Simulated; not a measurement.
# C3H8OSi: reading failed and doubtful runs

3 inputs were typed for C3H8OSi. Each is run as it stands; the log then has to tell whether the result can be used.

Computed with an electronic-structure code, Gaussian basis. Level: the settings change from run to run.

## 1. The molecule

The geometry comes from an earlier relaxation with PBE0-D4 in a triple-zeta def2 set; it is a stationary point, not always the lowest conformer.

SMILES `CC1C[SiH2]O1`, 13 atoms, charge 0, spin multiplicity 1.

Atoms are counted from 1 here; the program's logs count them from 0.

Bond lengths: C1–C2 1.505 Å, C1–H6 1.092 Å, C1–H7 1.093 Å, C1–H8 1.093 Å, C2–C3 1.552 Å, C2–O5 1.457 Å, C2–H9 1.095 Å, C3–Si4 1.869 Å, C3–H10 1.090 Å, C3–H11 1.089 Å, Si4–O5 1.666 Å, Si4–H12 1.489 Å, Si4–H13 1.488 Å. Angles: C2–C1–H6 110.5°, C2–C1–H7 110.3°, C2–C1–H8 110.5°, H6–C1–H7 108.7°, H6–C1–H8 108.3°, H7–C1–H8 108.6°, C1–C2–C3 115.4°, C1–C2–O5 110.3°, C1–C2–H9 110.1°, C3–C2–O5 101.4°, C3–C2–H9 111.2°, O5–C2–H9 107.9°, C2–C3–Si4 82.9°, C2–C3–H10 113.1°, C2–C3–H11 114.6°, Si4–C3–H10 116.6°, Si4–C3–H11 118.1°, H10–C3–H11 109.4° and more.

## 2. Input 1

in.yaml

```yaml
crystal:
  periodic: [true, true, true]
  atoms:
    - {symbol: C, position_ang: [-1.455721, 0.402421, -0.840550]}
    - {symbol: C, position_ang: [-0.608421, -0.139775, 0.279095]}
    - {symbol: C, position_ang: [0.656220, -0.923130, -0.163171]}
    - {symbol: Si, position_ang: [1.532513, 0.374764, 0.857464]}
    - {symbol: O, position_ang: [-0.018687, 0.952875, 1.041927]}
    - {symbol: H, position_ang: [-2.242390, 1.048284, -0.445540]}
    - {symbol: H, position_ang: [-1.921306, -0.417108, -1.394298]}
    - {symbol: H, position_ang: [-0.845534, 0.987941, -1.533118]}
    - {symbol: H, position_ang: [-1.223046, -0.734644, 0.963223]}
    - {symbol: H, position_ang: [0.822760, -0.892797, -1.240157]}
    - {symbol: H, position_ang: [0.691558, -1.955929, 0.179550]}
    - {symbol: H, position_ang: [2.173517, -0.061328, 2.128277]}
    - {symbol: H, position_ang: [2.459033, 1.323626, 0.182199]}
basis:
  gaussian: {orbitals: cc-pVTZ}
hamiltonian: {xc: {name: rPW86-PBE}}
output: {forces: true}
```

Started as:

```
> dft run in.yaml --threads 4 --pin off --events-out ev --progress --plain --max-ram 10444MiB
```

Output:

```text
Error: YAML parse error: error: line 2 column 3: crystal: missing field `lattice` (a structure is typed as `lattice` and `atoms`, a molecule's as `atoms` in Å alone, or read from a run's directory, `checkpoint`)
 --> <input>:2:3
  |
1 | crystal:
2 |   periodic: [true, true, true]
  |   ^ crystal: missing field `lattice` (a structure is typed as `lattice` and `atoms`, a molecule's as `atoms` in Å alone, or read from a run's directory, `checkpoint`)
3 |   atoms:
4 |     - {symbol: C, position_ang: [-1.455721, 0.402421, -0.840550]}
  |
```

It took 0.05 s on 4 threads of AMD EPYC 9R45, shared host.

What is wrong: The program refused the input. The molecule is marked periodic without a cell. To mend it, set periodic to false, or give a lattice.

## 3. Input 2

in.yaml

```yaml
crystal:
  periodic: [false, false, false]
  atoms:
    - {symbol: C, position_ang: [-1.455721, 0.402421, -0.840550]}
    - {symbol: C, position_ang: [-0.608421, -0.139775, 0.279095]}
    - {symbol: C, position_ang: [0.656220, -0.923130, -0.163171]}
    - {symbol: Si, position_ang: [1.532513, 0.374764, 0.857464]}
    - {symbol: O, position_ang: [-0.018687, 0.952875, 1.041927]}
    - {symbol: H, position_ang: [-2.242390, 1.048284, -0.445540]}
    - {symbol: H, position_ang: [-1.921306, -0.417108, -1.394298]}
    - {symbol: H, position_ang: [-0.845534, 0.987941, -1.533118]}
    - {symbol: H, position_ang: [-1.223046, -0.734644, 0.963223]}
    - {symbol: H, position_ang: [0.822760, -0.892797, -1.240157]}
    - {symbol: H, position_ang: [0.691558, -1.955929, 0.179550]}
    - {symbol: H, position_ang: [2.173517, -0.061328, 2.128277]}
    - {symbol: H, position_ang: [2.459033, 1.323626, 0.182199]}
basis:
  gaussian: {orbitals: cc-pVDZ, nuclear_model: gaussian}
total_charge: 4
hamiltonian: {xc: {name: r2SCAN50}}
```

The command is unchanged.

Output, cut to the lines that bear on the results:

```text
Functional definition: r2SCAN50
  name "r2SCAN50"
  cite "Bursch, Neugebauer, Ehlert & Grimme, J. Chem. Phys. 156, 134105 (2022) doi:10.1063/5.0086040"
  cite "Furness, Kaplan, Ning, Perdew & Sun, J. Phys. Chem. Lett. 11, 8208 (2020) doi:10.1021/acs.jpclett.0c02405"
  cite "Furness, Kaplan, Ning, Perdew & Sun, J. Phys. Chem. Lett. 11, 9248 (2020) doi:10.1021/acs.jpclett.0c03077"
  parent r2scan
[...]
1533 factors; their error is unknown
[...]
mean field -13081.15348478 eV, -480.7235238415 hartree, gradient 4.5e-5 eV, S^2 0.000000; 0 other end points of the search recorded, 0 dependent functions left out
reference -13081.15349033 eV, -480.7235240454 hartree; 22, 22 occupied and 92, 92 virtual orbitals, 1533 factors
Total energy: -13081.15349033 eV, -480.7235240454 hartree
```

Wall time 1.1 s (4 threads of AMD EPYC 9R45, shared host).

**Diagnosis.** The run converged, but a converged run isn't a right one. The charge is far from anything that the molecule holds. It asks for charge +4; the species has 0. Its energy belongs to another ion. Fix: type the charge that the molecule really has.

## 4. Input 3

in.yaml

```yaml
crystal:
  periodic: [false, false, false]
  atoms:
    - {symbol: C, position_ang: [-1.455721, 0.402421, -0.840550]}
    - {symbol: C, position_ang: [-0.608421, -0.139775, 0.279095]}
    - {symbol: C, position_ang: [0.656220, -0.923130, -0.163171]}
    - {symbol: Si, position_ang: [1.532513, 0.374764, 0.857464]}
    - {symbol: O, position_ang: [-0.018687, 0.952875, 1.041927]}
    - {symbol: H, position_ang: [-2.242390, 1.048284, -0.445540]}
    - {symbol: H, position_ang: [-1.921306, -0.417108, -1.394298]}
    - {symbol: H, position_ang: [-0.845534, 0.987941, -1.533118]}
    - {symbol: H, position_ang: [-1.223046, -0.734644, 0.963223]}
    - {symbol: H, position_ang: [0.822760, -0.892797, -1.240157]}
    - {symbol: H, position_ang: [0.691558, -1.955929, 0.179550]}
    - {symbol: H, position_ang: [2.173517, -0.061328, 2.128277]}
    - {symbol: H, position_ang: [2.459033, 1.323626, 0.182199]}
basis:
  gaussian: {orbitals: ANO-RCC-VTZP}
hamiltonian: {xc: {name: HF}}
correlation: {method: mp2, frozen_orbitals: {C: 0}}
```

Same command.

Output:

```text
Functional definition: HF
  name "HF"
  cite "Fock, Z. Phys. 61, 126 (1930) doi:10.1007/BF01340294"
  parent pbe
  exchange = exact_x
  correlation = 0
Error: "frozen_orbitals" has no count for Si
```

Wall time 0.05 s (4 threads of AMD EPYC 9R45, shared host).

Diagnosis: The program refused the input. Frozen orbitals are typed for one element alone, and the program wants a count for each. To mend it, leave frozen_orbitals out, or give every element a count that its core really has.

## 5. How the tries ended

| input | level | ended | cause | time |
| --- | --- | --- | --- | --- |
| 1 | rPW86-PBE/cc-pVTZ | refused | the molecule is marked periodic without a cell | 0.05 s |
| 2 | r2SCAN50/cc-pVDZ | converged | the charge is far from anything that the molecule holds | 1.1 s |
| 3 | MP2/ANO-RCC-VTZP | refused | frozen orbitals are typed for one element alone, and the program wants a count for each | 0.05 s |

2 refused, 1 converged. A refusal costs next to no computing time. The dangerous case is the input that converges on a wrong geometry, charge, spin, basis or grid: often only a look at the input shows it.
